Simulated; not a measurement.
# InSe: energy landscapes, part 3 of 3

This session takes InSe and sets out to disturb the structure and relax it again and break the symmetry and see whether a relaxation comes back.

DFT LDA, scalar-relativistic, plane waves, PAW.

## Step 8: The disturbance

All atoms moved at random, sigma 0.4 Å a component. Displacements in the unstrained cell, with the mean shift removed:

```
atom  ux (Å)  uy (Å)  uz (Å)
 In1  -0.330  -0.505  -0.330
 In2   0.103   0.558   1.089
 In3  -0.189  -0.452  -0.142
 In4  -0.104   0.066   0.197
 Se5   0.254  -0.483  -0.068
 Se6   0.226   0.954  -0.062
 Se7  -0.060  -0.238  -0.667
 Se8   0.099   0.100  -0.016
```

## Step 9: The disturbed cell, one point

Input file input.yaml:

```yaml
crystal:
  lattice:
    - [3.9721411183, 0.0, 0.0]
    - [-1.9860705592, 3.4399751159, 0.0]
    - [0.0, 0.0, 16.2786284895]
  atoms:
    - { symbol: In, position: [-0.1563226012, -0.1466612904, 0.5639335302] }
    - { symbol: In, position: [0.106981106, 0.1621158109, 0.482672911] }
    - { symbol: In, position: [0.2201118835, 0.5353510896, 0.9070346179] }
    - { symbol: In, position: [0.3167508502, 0.6857304628, 0.0963447295] }
    - { symbol: Se, position: [0.660333678, 0.1927933081, 0.8336450668] }
    - { symbol: Se, position: [0.8623654144, 0.6107035009, 0.1583631967] }
    - { symbol: Se, position: [0.2837522074, 0.5975870766, 0.6210927484] }
    - { symbol: Se, position: [0.3726941284, 0.6957133748, 0.3369131993] }
basis:
  ecutwfc: 420
kpoints:
  mp_grid: { grid: [12, 12, 2] }
hamiltonian:
  xc: lda
scf:
  occupations: { method: gaussian, width: 0.03 }
output:
  forces: true
  stress: true
  eigenvalues: true
```

Command:

```console
$ dft run input.yaml --threads 2 --pin off --max-ram 5120MiB --backend cpu --events-out ev --progress --plain --runs-dir out
```

The log of the run, shortened:

```text
Warning: RAYON_NUM_THREADS=2 ignored (pool sized by the plan → 2); use --threads N
[...]
Pseudopotentials: kind: paw
Pseudopotential: In, paw, valence charge 13, recommended cutoff 420 eV (normal), In.paw
Pseudopotential: Se, paw, valence charge 16, recommended cutoff 420 eV (normal), Se.paw
Functional definition: SPW92
[...]
Crystal: 8 atoms, lattice volume = 222.432 Å³
Basis set: ecut = 420 eV, 4387 PW (Γ)
[...]
  atom   5  Se    -2.83238693    -1.29464930    -2.15064471
  atom   6  Se   -12.65967436    -2.23162352     8.88372620
  atom   7  Se    -5.08971858    -2.41805795     5.73300801
  atom   8  Se    -0.06964302    -0.48741409     2.08235893
[...]
--- Stress (GPa, compression-positive) ---
       29.520027      17.061450     -21.267868
       17.061450      26.997977     -28.245882
      -21.267869     -28.245882      40.557192
  P = ⅓ Tr σ = 32.3584 GPa (323.584 kbar)
--- Band table (eV; the first three rows and the last of 148) ---
[...]
```

Run time: 52 s. Hardware: 2 threads of Intel Xeon 6975P-C (Granite Rapids), shared host; peak memory 1.6 GiB.

## Step 10: Relaxing from there

input.yaml: that of step 9 with these lines changed.

```diff
@@ -26 +26,5 @@
   eigenvalues: true
+relax:
+  adjacent_minimum: "off"
+  f_tol: 0.01
+  max_steps: 80
```

Command:

```console
$ dft run input.yaml --threads 2 --pin off --max-ram 5120MiB --backend cpu --events-out ev --progress --plain --runs-dir out
```

The log of the run, shortened:

```text
Warning: output.stress: scf.convergence.dr2_threshold = 1e-7 eV (the SCF's general default) is looser than the 8e-10 eV advised for a printed stress (1e-10 eV for each atom of the cell: 8). What an SCF threshold leaves in a stress goes as its square root, and in the free energy as the [...]
Warning: RAYON_NUM_THREADS=2 ignored (pool sized by the plan → 2); use --threads N
[...]
Pseudopotentials: kind: paw
Pseudopotential: In, paw, valence charge 13, recommended cutoff 420 eV (normal), In.paw
Pseudopotential: Se, paw, valence charge 16, recommended cutoff 420 eV (normal), Se.paw
[...]
    - { symbol: In, position: [0.0006262127253876338, 0.0004268889073235908, 0.4158400466391085] }
    - { symbol: In, position: [0.33255735374039236, 0.6660945762436611, 0.9157211168161759] }
    - { symbol: In, position: [0.33295874074987797, 0.6665564062407953, 0.08417611326463662] }
    - { symbol: Se, position: [0.6657842739404803, 0.33266183834226287, 0.8377517033243495] }
    - { symbol: Se, position: [0.6663495676279054, 0.33329817026227854, 0.1621184839877704] }
    - { symbol: Se, position: [0.33394868336080785, 0.666987825513909, 0.6621742336293295] }
    - { symbol: Se, position: [0.33396693632130486, 0.6670834974263946, 0.33793183119586573] }
```

Wall time 11 min (2 threads of Intel Xeon 6975P-C (Granite Rapids), shared host); peak memory 1.8 GiB.

Relaxation path:

| step | energy from step 1 (eV/cell) | largest force component (eV/Å) |
| --- | --- | --- |
| 1 | 0.0000 | 38.8735 |
| 2 | -10.9485 | 13.6156 |
| 3 | -15.6951 | 7.7641 |
| 4 | -17.9200 | 4.0673 |
| 5 | -19.1470 | 1.9084 |
| 6 | -19.9138 | 0.9717 |
| 7 | -20.4087 | 0.9007 |
| 8 | -20.7012 | 0.7694 |
| 9 | -20.9194 | 0.3651 |
| 10 | -20.9959 | 0.0222 |
| 11 | -20.9959 | 0.0213 |
| 12 | -20.9965 | 0.0075 |
| 13 | -20.9967 | 0.0039 |

Step 1 is the start.

## Step 11: What came out

This closing draws on all 3 parts. Changes of volume or cell count from the first structure of part 1.

```
                                                                           quantity                                         value
                  cost of the disturbance (test of stability by relaxation, step 5)                                 96.1 meV/atom
end of the relaxation, from the reference (test of stability by relaxation, step 5)                                 +0.0 meV/atom
                        final space group (test of stability by relaxation, step 5)     P-6m2 (tolerance 0.05 Å; reference P-6m2)
                            volume change (test of stability by relaxation, step 5)                                       -0.03 %
                    cost of the disturbance (symmetry broken, then relaxed, step 8)                               2624.6 meV/atom
  end of the relaxation, from the reference (symmetry broken, then relaxed, step 8)                                 +0.0 meV/atom
                          final space group (symmetry broken, then relaxed, step 8)     P-6m2 (tolerance 0.05 Å; reference P-6m2)
                                       step 3, run with ecutwfc 30 (against step 2)  converged, 10 SCF cycles; not a sound result
```

In words: Test of stability by relaxation, step 5: it comes back to the reference (within 1.5 meV/atom), so the structure resists this disturbance. Symmetry broken, then relaxed, step 8: it comes back to the reference (within 1.5 meV/atom), so the structure resists this disturbance. Spin polarisation is off in the runs that give these values; a magnetic solution could lie lower. Where forces pass 15 eV/Å atoms stand far too close, the PAW spheres overlap strongly and those numbers are rough.
